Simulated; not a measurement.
# Rb3TaTe3: one candidate of a structure search, part 4 of 4

Where does this trial cell of Rb3TaTe3 go when cell and atoms are let free?

DFT PBE, scalar-relativistic, plane waves, PAW. The steps go on from the part before.

### 5 Variant: dispersion d3bjatm, mixing.algorithm broyden, mixing.beta 0.7, mixing.ndim 8

Input file input.yaml:

```yaml
crystal:
  lattice:
    - [7.2318885588, 0.0, 0.0]
    - [0.0, 7.2318885588, 0.0]
    - [0.0, 0.0, 7.2318885588]
  atoms:
    - { symbol: Rb, position: [0.0, 0.5, 0.5] }
    - { symbol: Rb, position: [0.5, 0.0, 0.5] }
    - { symbol: Rb, position: [0.5, 0.5, 0.0] }
    - { symbol: Ta, position: [0.5, 0.5, 0.5] }
    - { symbol: Te, position: [0.0, 0.0, 0.5] }
    - { symbol: Te, position: [0.5, 0.0, 0.0] }
    - { symbol: Te, position: [0.0, 0.5, 0.0] }
basis:
  ecutwfc: 420
kpoints:
  mp_grid: { grid: [6, 6, 6] }
hamiltonian:
  xc: pbe
  dispersion: d3bjatm
scf:
  occupations: { method: gaussian, width: 0.1 }
  mixing: { algorithm: broyden, beta: 0.7, ndim: 8 }
output:
  forces: true
  eigenvalues: true
  stress: true
```

Started as:

```console
dft run input.yaml --threads 1 --pin off --max-ram 2048MiB --backend cpu --events-out ev --progress --plain --runs-dir out
```

Output (excerpt; [...] marks lines left out):

```text
Warning: RAYON_NUM_THREADS=1 ignored (pool sized by the plan → 1); use --threads N
[...]
Pseudopotentials: kind: paw
Pseudopotential: Rb, paw, valence charge 9, recommended cutoff 420 eV (normal), Rb.paw
Pseudopotential: Ta, paw, valence charge 13, recommended cutoff 420 eV (normal), Ta.paw
Pseudopotential: Te, paw, valence charge 16, recommended cutoff 420 eV (normal), Te.paw
Functional definition: PBE
[...]
Crystal: 7 atoms, lattice volume = 378.229 Å³
[...]
  atom   4  Ta     0.00000000    -0.00000000     0.00000000
  atom   5  Te     0.00000000     0.00000000     0.00000000
  atom   6  Te    -0.00000000    -0.00000000     0.00000000
  atom   7  Te     0.00000000     0.00000000    -0.00000000
[...]
--- Stress (GPa, compression-positive) ---
       -0.642901       0.000000       0.000000
        0.000000      -0.642901       0.000000
        0.000000       0.000000      -0.642901
  P = ⅓ Tr σ = -0.6429 GPa (-6.429 kbar)
--- Band table (eV; the first three rows and the last of 20) ---
[...]
```

Run time: 28 s. Hardware: 1 thread of Arm Neoverse V1, shared host; peak memory 0.69 GiB.

| run | ending | energy change | pressure (GPa) | gap (eV) | force (eV/Å) | cycles | time |
| --- | --- | --- | --- | --- | --- | --- | --- |
| step 4 | converged | 0 | 0.0 | 0.00 | 0.00 | - | 2.1 min |
| variant | converged | -197.0 meV/atom (offset of the dispersion model) | -0.6 | 0.00 | 0.00 | 11 | 28 s |

Changing the dispersion term and mixing moves the energy by -197.0 meV/atom, and the pressure goes from 0.0 to -0.6 GPa. The dispersion term adds attraction between atoms and pulls the pressure down.

### 6 Results

This closing draws on all 4 parts. Changes of volume or cell count from the first structure of part 1.

| quantity | value |
| --- | --- |
| symmetry at the end (tolerance 0.05 Å) | space group Pm-3m (No. 221) |
| conventional cell | a = 7.232 Å, b = 7.232 Å, c = 7.232 Å, α = 90.00°, β = 90.00°, γ = 90.00° |
| volume | 54.03 Å³/atom |
| energy over the elements | +1.11 eV/atom |
| gap on the mesh | none (metal) |

What this shows: The space group Pm-3m (No. 221) is kept, and the volume per atom grows by 41.1 % from the first guess. The formation energy is positive, so the separate elements lie lower. No finished test with a distortion of lower symmetry is shown, so the end may be a saddle point. Spin-orbit coupling is left out for Ta, Te.
